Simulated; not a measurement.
**MgMeI (CH3IMg): reading failed and doubtful runs**

3 inputs were typed for MgMeI (CH3IMg). Each is run as it stands; the log then has to tell whether the result can be used.

Computed with an electronic-structure code, Gaussian basis. Level: the settings change from run to run.

**1. The relaxed structure**

An earlier PBE-D4 in a triple-zeta def2 set relaxation fixed the geometry. I takes a core potential in def2 sets; no spin-orbit term is included.

6 atoms, charge 0, spin multiplicity 1.

Atoms are counted from 1 here; the program's logs count them from 0.

Bond lengths: Mg1–C2 2.081 Å, Mg1–I6 2.571 Å, C2–H3 1.100 Å, C2–H4 1.100 Å, C2–H5 1.100 Å. Angles: C2–Mg1–I6 179.5°, Mg1–C2–H3 111.2°, Mg1–C2–H4 111.0°, Mg1–C2–H5 111.1°, H3–C2–H4 107.8°, H3–C2–H5 107.8°, H4–C2–H5 107.8°.

**2. Attempt 1**

Input file in.yaml:

```yaml
crystal:
  periodic: [false, false, false]
  atoms:
    - {symbol: Mg, position_ang: [-0.009711, 0.007797, -1.156506]}
    - {symbol: C, position_ang: [0.002046, -0.001105, 0.924441]}
    - {symbol: H, position_ang: [-0.445925, 0.918579, 1.328934]}
    - {symbol: H, position_ang: [1.029165, -0.073885, 1.311803]}
    - {symbol: H, position_ang: [-0.567965, -0.855174, 1.319226]}
    - {symbol: I, position_ang: [-0.007610, 0.003798, -3.727898]}
basis:
  gaussian: {orbitals: def2-mTZVPP, fitting: {mean_field: cc-pVTZ-jkfit}}
hamiltonian: {xc: {name: B2GP-PLYP}}
scf: {lower_state_search: off}
```

Run with:

```
$ dft run in.yaml --threads 4 --pin off --events-out ev --progress --plain --max-ram 3916MiB
```

Output:

```text
Functional definition: B2GP-PLYP
  name "B2GP-PLYP"
  cite "Karton, Tarnopolsky, Lamère, Schatz & Martin, J. Phys. Chem. A 112, 12868 (2008) doi:10.1021/jp801805p"
  cite "Becke, Phys. Rev. A 38, 3098 (1988) doi:10.1103/PhysRevA.38.3098"
  cite "Lee, Yang & Parr, Phys. Rev. B 37, 785 (1988) doi:10.1103/PhysRevB.37.785"
  parameter a = 0.65
  parameter c = 0.36
  exchange = (1 - a)*b88_x + a*exact_x
  correlation = (1 - c)*lyp_c + c*(mp2_os + mp2_ss)
these checks for a lower state are left out or cut short: stability, starts, cluster_reference, orbital_swaps, neighbouring_geometries, increment
Error: <dir> the basis set cc-pVTZ-JKFIT has no functions for Mg
```

Run time: 0.1 s. Hardware: 4 threads of AMD EPYC 7B13, shared host.

**Diagnosis.** The program refused the input. The fitting set named has no entry for an element of this molecule. Cure: leave the fitting key out, or name a set that covers all elements and suits the basis.

**3. Attempt 2**

Input file in.yaml:

```yaml
crystal:
  periodic: [false, false, false]
  atoms:
    - {symbol: Mg, position_ang: [-0.009711, 0.007797, -1.156506]}
    - {symbol: Xx, position_ang: [0.002046, -0.001105, 0.924441]}
    - {symbol: H, position_ang: [-0.445925, 0.918579, 1.328934]}
    - {symbol: H, position_ang: [1.029165, -0.073885, 1.311803]}
    - {symbol: H, position_ang: [-0.567965, -0.855174, 1.319226]}
    - {symbol: I, position_ang: [-0.007610, 0.003798, -3.727898]}
basis:
  gaussian: {orbitals: def2-SVPD}
total_charge: -1
magnetization: {spin_polarized: true, initial_magnetization: 1}
hamiltonian: {xc: {name: PBE0}, dispersion: d4}
scf: {omitted_lower_state_checks: [starts]}
output: {forces: true}
```

Same command.

Output:

```text
Error: YAML parse error: error: line 5 column 16: `Xx` is not an element symbol (H … Og, case-exact)
 --> <input>:5:16
  |
3 |   atoms:
4 |     - {symbol: Mg, position_ang: [-0.009711, 0.007797, -1.156506]}
5 |     - {symbol: Xx, position_ang: [0.002046, -0.001105, 0.924441]}
  |                ^ `Xx` is not an element symbol (H … Og, case-exact)
6 |     - {symbol: H, position_ang: [-0.445925, 0.918579, 1.328934]}
7 |     - {symbol: H, position_ang: [1.029165, -0.073885, 1.311803]}
  |
```

Run time: 0.05 s. Hardware: 4 threads of AMD EPYC 7B13, shared host.

What is wrong: Refused before any calculation. An element symbol is wrong. It also asks for charge -1 and multiplicity 2, another species or state than the molecule above. To mend it, correct the symbol, and set charge and spin to those of the species named.

**4. Attempt 3**

Input file in.yaml:

```yaml
crystal:
  periodic: [false, false, false]
  atoms:
    - {symbol: Mg, position_ang: [-0.020510, 0.016467, -2.442540]}
    - {symbol: C, position_ang: [0.004322, -0.002335, 1.952419]}
    - {symbol: H, position_ang: [-0.941794, 1.940038, 2.806708]}
    - {symbol: H, position_ang: [2.173597, -0.156045, 2.770528]}
    - {symbol: H, position_ang: [-1.199543, -1.806127, 2.786204]}
    - {symbol: I, position_ang: [-0.016072, 0.008022, -7.873320]}
basis:
  gaussian: {orbitals: def2-mTZVPP, final_grid: {core_spheres: 5, valence_spheres: 4, degree: 11}}
hamiltonian: {xc: {name: B3LYP5}}
accuracy: high
scf: {lower_state_search: full}
output: {forces: true}
```

The command is unchanged.

Output, shortened:

```text
Functional definition: B3LYP5
  name "B3LYP5"
  cite "Stephens, Devlin, Chabalowski & Frisch, J. Phys. Chem. 98, 11623 (1994) doi:10.1021/j100096a001"
  cite "Becke, Phys. Rev. A 38, 3098 (1988) doi:10.1103/PhysRevA.38.3098"
  cite "Lee, Yang & Parr, Phys. Rev. B 37, 785 (1988) doi:10.1103/PhysRevB.37.785"
  cite "Vosko, Wilk & Nusair, Can. J. Phys. 58, 1200 (1980) doi:10.1139/p80-159"
[...]
1472 factors; integrals over basis functions are off by at most 2.4e-8 eV
[...]
mean field -14611.10569123 eV, -536.9482303896 hartree, gradient 5.7e-8 eV, S^2 0.000000; 6 other end points of the search recorded, 0 dependent functions left out
[...]
reference -14611.10573529 eV, -536.9482320088 hartree; 23, 23 occupied and 61, 61 virtual orbitals, 1472 factors
Total energy: -14611.10573529 eV, -536.9482320088 hartree
Atom 0 at    -0.020510     0.016467    -2.442540 Å, force     0.001707    -0.001551     0.067606 eV/Å
Atom 1 at     0.004322    -0.002335     1.952419 Å, force     0.013384    -0.007404     2.102919 eV/Å
Atom 2 at    -0.941794     1.940038     2.806708 Å, force     0.920335    -1.889416    -0.812238 eV/Å
Atom 3 at     2.173597    -0.156045     2.770528 Å, force    -2.109712     0.145544    -0.774732 eV/Å
Atom 4 at    -1.199543    -1.806127     2.786204 Å, force     1.174476     1.752628    -0.790725 eV/Å
Atom 5 at    -0.016072     0.008022    -7.873320 Å, force    -0.000190     0.000200     0.207170 eV/Å
Dipole moment:    -0.004847     0.005112     1.013072 e Å
```

Wall time 4.3 s (4 threads of AMD EPYC 7B13, shared host).

What is wrong: It ended without an error, which proves nothing about the input. The geometry is stretched to more than twice its size. The shortest distance is 2.32 Å (C2–H3), against 1.10 Å in the relaxed molecule. Its energy is no property of the relaxed molecule. Fix: use the relaxed coordinates.

**5. How the tries ended**

```tsv
attempt	level	ended	cause	time
1	B2GP-PLYP/def2-mTZVPP	refused	the fitting set named has no entry for an element of this molecule	0.1 s
2	PBE0/def2-SVPD	refused	an element symbol is wrong	0.05 s
3	B3LYP5/def2-mTZVPP	converged	the geometry is stretched to more than twice its size	4.3 s
```

**Reading.** 2 refused, 1 converged. A refusal costs next to no computing time. The dangerous case is the input that converges on a wrong geometry, charge, spin, basis or grid: often only a look at the input shows it.
